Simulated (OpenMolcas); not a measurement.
# Ru⁴⁺ among point charges: CASSCF and CASPT2 levels and susceptibility

Aim: the splitting of the states of Ru⁴⁺ in the field of 6 point charges, its lowest levels with spin-orbit coupling and its magnetic susceptibility.

The numbers are computed with OpenMolcas 26.06 (state-averaged CASSCF and CASPT2, spin-orbit coupling by RASSI with atomic mean-field integrals), except any that are marked as measured or tabulated.

### Step 1. The atom as given

| Quantity | Value |
| --- | --- |
| Species | Ru⁴⁺ (ruthenium, Z = 44, 40 electrons) |
| Basis | ANO-RCC-VTZP [7s6p4d2f1g], 68 functions |
| Scalar Hamiltonian | DKH2, point nucleus |
| Inactive shells | 1s 2s 2p 3s 3p 3d 4s 4p |
| Active space | 4 electrons in 5 orbitals (4d) |
| Some configurations of this space | 4d⁴ |
| Orbitals | optimised for each spin and parity, averaged over all roots |

The outer shells:

4d4
```
4d [↑ ][↑ ][↑ ][↑ ][  ]
```

The ion sits among 6 point charges of -1.1 e arranged as a tetragonal octahedron (D4h), 2.16 Å from the ion, with the axial distance 2.268 Å.

The work runs as a chain of OpenMolcas steps in one folder; each step below is one input file. Labels, J, g values, rates, χT and fits are worked out afterwards by a script from the matrices that RASSI stores. The input lists half of the charges; inversion (Group=XYZ) makes the rest.

### Step 2. Basis and integrals

a.inp

```
&GATEWAY
Coord
1

Ru 0.0 0.0 0.0
Basis=ANO-RCC-VTZP
Group=XYZ
NoMove
AngMom=0.0 0.0 0.0
AMFI
XField
3 Angstrom 0
2.160000 0.000000 0.000000 -1.100000
0.000000 2.160000 0.000000 -1.100000
0.000000 0.000000 2.268000 -1.100000
&SEWARD
```

Launch:

```sh
> OMP_NUM_THREADS=1 MOLCAS_MEM=1689 MOLCAS_PROJECT=a pymolcas a.inp > a.log
```

The program printed:

```text
Basis set label: RU.ANO-RCC...7S6P4D2F1G.

      Electronic valence basis set:
      ------------------
      Associated Effective Charge  44.000000 au
      Associated Actual Charge     44.000000 au
      Nuclear Model: Point charge

      Shell  nPrim  nBasis  Cartesian Spherical Contaminant
         s      21       7        X
         p      18       6        X
         d      13       4                 X
         f       6       2                 X
         g       4       1                 X
                  Relativistic Douglas-Kroll-Hess integrals:
                    - DKH order of Hamiltonian: 2
                    - DKH order of Properties : 0
                  Atomic mean-field integrals
```

### Step 3. CASSCF: quintets of even parity, 5 roots

a.inp

```
&RASSCF
FileOrb=start.orb
Symmetry=1
Spin=5
nActEl=4 0 0
Inactive=9 9
Ras2=5 0
CIRoot=5 5 1
SDav=5
CIMx=300
Iter=120 100
PrWF=0.3
OrbListing=Nothing
MaxOrb=0
>>> COPY $Project.JobIph JOB001
```

start.orb holds the contracted functions of the basis, ordered by shell, or the orbitals of the step before.

The program printed (excerpt; [...] marks lines left out):

```text
[...]
      Number of active orbitals                  5
[...]
      Spin quantum number                      2.0
[...]
      Active orbitals                            5   0
[...]
      Number of CSFs                             5
      Number of root(s) required                 5
[...]
      Convergence after  7 iterations
[...]
      Natural orbitals and occupation numbers for root  1
      sym 1:   1.000000   1.000000   1.000000   1.000000   0.000000
      Natural orbitals and occupation numbers for root  2
      sym 1:   1.000000   1.000000   0.000000   1.000000   1.000000
      Natural orbitals and occupation numbers for root  3
      sym 1:   0.000000   1.000000   1.000000   1.000000   1.000000
::    RASSCF root number  1 Total energy:  -4530.31071588
::    RASSCF root number  2 Total energy:  -4530.30500086
::    RASSCF root number  3 Total energy:  -4530.29771835
::    RASSCF root number  4 Total energy:  -4530.29475113
::    RASSCF root number  5 Total energy:  -4530.29475113
```

### Step 4. Reference wave functions, triplets of even parity, 45 roots

a.inp

```
&RASSCF
FileOrb=start.orb
Symmetry=1
Spin=3
nActEl=4 0 0
Inactive=9 9
Ras2=5 0
CIRoot=45 45 1
SDav=45
CIMx=300
Iter=120 100
PrWF=0.3
OrbListing=Nothing
MaxOrb=0
>>> COPY $Project.JobIph JOB002
```

The program printed (excerpt; [...] marks lines left out):

```text
[...]
      Number of active orbitals                  5
[...]
      Spin quantum number                      1.0
[...]
      Active orbitals                            5   0
[...]
      Number of CSFs                            45
      Number of root(s) required                45
[...]
      Convergence after  7 iterations
[...]
      Natural orbitals and occupation numbers for root  1
      sym 1:   1.004324   0.990514   0.127784   1.630020   0.247358
      Natural orbitals and occupation numbers for root  2
      sym 1:   0.990514   1.630020   0.247358   1.004324   0.127784
      Natural orbitals and occupation numbers for root  3
      sym 1:   1.527937   0.995840   0.392240   0.995840   0.088143
::    RASSCF root number  1 Total energy:  -4530.22423619
::    RASSCF root number  2 Total energy:  -4530.22423619
::    RASSCF root number  3 Total energy:  -4530.22324258
[...]
::    RASSCF root number 27 Total energy:  -4530.18674758
::    RASSCF root number 28 Total energy:  -4530.18237466
::    RASSCF root number 29 Total energy:  -4530.18226263
::    RASSCF root number 30 Total energy:  -4530.18226263
```

### Step 5. Reference wave functions, singlets of even parity, 50 roots

a.inp

```
&RASSCF
FileOrb=start.orb
Symmetry=1
Spin=1
nActEl=4 0 0
Inactive=9 9
Ras2=5 0
CIRoot=50 50 1
SDav=50
CIMx=300
Iter=120 100
PrWF=0.3
OrbListing=Nothing
MaxOrb=0
>>> COPY $Project.JobIph JOB003
```

Launch:

```sh
> OMP_NUM_THREADS=1 MOLCAS_MEM=1689 MOLCAS_PROJECT=a pymolcas a.inp > a.log
```

The program printed (excerpt; [...] marks lines left out):

```text
[...]
      Number of active orbitals                  5
[...]
      Spin quantum number                      0.0
[...]
      Active orbitals                            5   0
[...]
      Number of CSFs                            50
      Number of root(s) required                50
[...]
      Convergence after  7 iterations
[...]
      Natural orbitals and occupation numbers for root  1
      sym 1:   0.209528   1.296016   0.358787   1.296016   0.839654
      Natural orbitals and occupation numbers for root  2
      sym 1:   0.101426   1.600876   1.065560   0.922613   0.309526
      Natural orbitals and occupation numbers for root  3
      sym 1:   0.101426   0.922613   0.309526   1.600876   1.065560
::    RASSCF root number  1 Total energy:  -4530.18049911
::    RASSCF root number  2 Total energy:  -4530.18031279
::    RASSCF root number  3 Total energy:  -4530.18031279
[...]
::    RASSCF root number 27 Total energy:  -4530.12298253
::    RASSCF root number 28 Total energy:  -4530.12107917
::    RASSCF root number 29 Total energy:  -4530.10637871
::    RASSCF root number 30 Total energy:  -4530.10554616
```

### Step 6. RASSI: spin-orbit coupling between the states

a.inp

```
&RASSI
NrOfJobIphs=3 5 45 50
1 2 3 4 5
1 2 3 4 5 6 7 8 9 10 11 12 13 14 15 16 17 18 19 20 21 22 23 24 25 26 27
28 29 30 31 32 33 34 35 36 37 38 39 40 41 42 43 44 45
1 2 3 4 5 6 7 8 9 10 11 12 13 14 15 16 17 18 19 20 21 22 23 24 25 26 27
28 29 30 31 32 33 34 35 36 37 38 39 40 41 42 43 44 45 46 47 48 49 50
IphNames
JOB001
JOB002
JOB003
EJob
SpinOrbit
DIPRint=1.0
SOCoupling=1000.0
Subsets=2
Property=9
'ANGMOM' 1 'ANGMOM' 2 'ANGMOM' 3 'MLTPL  1' 1 'MLTPL  1' 2 'MLTPL  1' 3
'AMFI' 1 'AMFI' 2 'AMFI' 3
SOProperty=3
'ANGMOM' 1 'ANGMOM' 2 'ANGMOM' 3
```

Launch:

```sh
> OMP_NUM_THREADS=1 MOLCAS_MEM=1689 MOLCAS_PROJECT=a pymolcas a.inp > a.log
```

The program printed (excerpt; [...] marks lines left out):

```text
SPIN-FREE ENERGIES:
  (Shifted by EMIN (a.u.) =      -4530.3107158813)
 SF State       Relative EMIN(au)   Rel lowest level(eV)    D:o, cm**(-1)      L_eff
     1             0.0000000000        0.0000000000              0.0000         2.0
     2             0.0057150212        0.1555136496           1254.3022         2.0
     3             0.0129975303        0.3536808171           2852.6282         2.0
     4             0.0159647561        0.4344231443           3503.8590         2.0
     5             0.0159647561        0.4344231443           3503.8590         2.0
     6             0.0864796947        2.3532323749          18980.0991         4.6
     7             0.0864796947        2.3532323749          18980.0991         4.6
     8             0.0874733036        2.3802698507          19198.1711         4.7
     9             0.0917107894        2.4955777143          20128.1917         5.0
    10             0.0939148504        2.5555532691          20611.9272         5.0
[...]
Eigenvalues of complex Hamiltonian:
   -----------------------------------
  (Shifted by EMIN (a.u.) =      -4530.3107158813)
 SO State       Relative EMIN(au)   Rel lowest level(eV)    D:o, cm**(-1)     J-value
     1            -0.0046160883        0.0000000000              0.0000         1.0
     2            -0.0041853272        0.0117216075             94.5411         1.3
     3            -0.0025657069        0.0557937207            450.0067         1.7
     4            -0.0025657069        0.0557937207            450.0067         1.7
     5            -0.0016832387        0.0798069021            643.6861         1.9
     6             0.0014270840        0.1644430948           1326.3230         2.0
     7             0.0018492707        0.1759313819           1418.9823         1.9
     8             0.0018492707        0.1759313819           1418.9823         1.9
     9             0.0036854962        0.2258976224           1821.9872         1.8
    10             0.0040678441        0.2363018394           1905.9029         2.1
    11             0.0106323918        0.4149322821           3346.6546         2.0
[...]
```

These steps took 25 s in all on 1 thread, shared host.

Spin-free states, with their symmetry labels:

```csv
state,degeneracy,E (cm-1),free-ion L (%)
5B1,1,0,D (100)
5A1,1,1254,D (100)
5B2,1,2853,D (100)
5E,2,3504,D (100)
3E,2,18980,H (76)
3A2,1,19198,H (81)
3B1,1,20128,H (96)
3A1,1,20612,H (98)
3E,2,21527,H (76)
3A2,1,21652,H (51)
3B2,1,21759,H (83)
3E,2,21761,H (56)
3B1,1,23388,F (99)
3A2,1,23551,H (49)
3E,2,23684,H (51)
3B2,1,24495,F (73)
3A1,1,24783,G (99)
3E,2,24819,F (70)
3B1,1,26069,G (92)
3E,2,26179,G (72)
3A1,1,26247,G (99)
3A2,1,26610,G (55)
3A2,1,26841,P (36)
3E,2,27208,P (35)
```

With spin-orbit coupling:

| E (cm-1) | Degeneracy | Label | 2S+1 | g |
| --- | --- | --- | --- | --- |
| 0.0 | 1 | A1 | 5 |  |
| 94.5 | 1 | A2 | 5 |  |
| 450.0 | 2 | E | 5 | 0.00 0.00 1.66 |
| 643.7 | 1 | B1 | 5 |  |
| 1326 | 1 | A1 | 5 |  |
| 1419 | 2 | E | 5 | 0.00 0.00 3.42 |
| 1822 | 1 | B2 | 5 |  |
| 1906 | 1 | B1 | 5 |  |
| 3347 | 1 | B2 | 5 |  |
| 3457 | 2 | E | 5 | 0.00 0.00 4.73 |
| 3818 | 1 | A2 | 5 |  |
| 3920 | 2 | E | 5 | 0.00 0.00 4.68 |
| 4005 | 1 | A1 | 5 |  |
| 4365 | 1 | A2 | 5 |  |
| 4753 | 1 | A1 | 5 |  |
| 4834 | 2 | E | 5 | 0.00 0.00 0.79 |
| 4919 | 1 | B1 | 5 |  |
| 5132 | 1 | B2 | 5 |  |
| 5142 | 2 | E | 5 | 0.00 0.00 8.50 |
| 18609 | 1 | A1 | 3 |  |
| 19138 | 1 | B2 | 3 |  |
| 19173 | 2 | E | 3 | 0.00 0.00 2.81 |
| 19414 | 1 | B1 | 3 |  |
| 19537 | 1 | A1 | 3 |  |

The table of states holds 24 of 76 computed; the rest, higher up, is left out. Principal g values are given for doublets only; a zero marks a field direction without first-order Zeeman splitting.

Powder χT (cm³ K/mol): 0.03 at 2 K, 0.07 at 5 K, 0.13 at 10 K, 0.26 at 20 K, 0.60 at 50 K, 0.90 at 100 K, 1.09 at 150 K, 1.23 at 200 K, 1.34 at 250 K, 1.44 at 300 K.

Orbitals of the lowest block (energies include the constant potential of the surroundings):

```csv
shell,space,energy (hartree),mean occupation,⟨r²⟩ (bohr²)
1s,inactive,-817.1539,2.000,0.00147
2s,inactive,-120.7571,2.000,0.0248
2p,inactive,-108.0088,6.000,0.0197
3s,inactive,-22.8208,2.000,0.183
3p,inactive,-18.5079,6.000,0.186
3d,inactive,-11.5486,10.000,0.175
4s,inactive,-3.7230,2.000,1.15
4p,inactive,-2.3825,6.000,1.38
4d,RAS2,,4.000,2.18
```

[end of part 1 of 2]
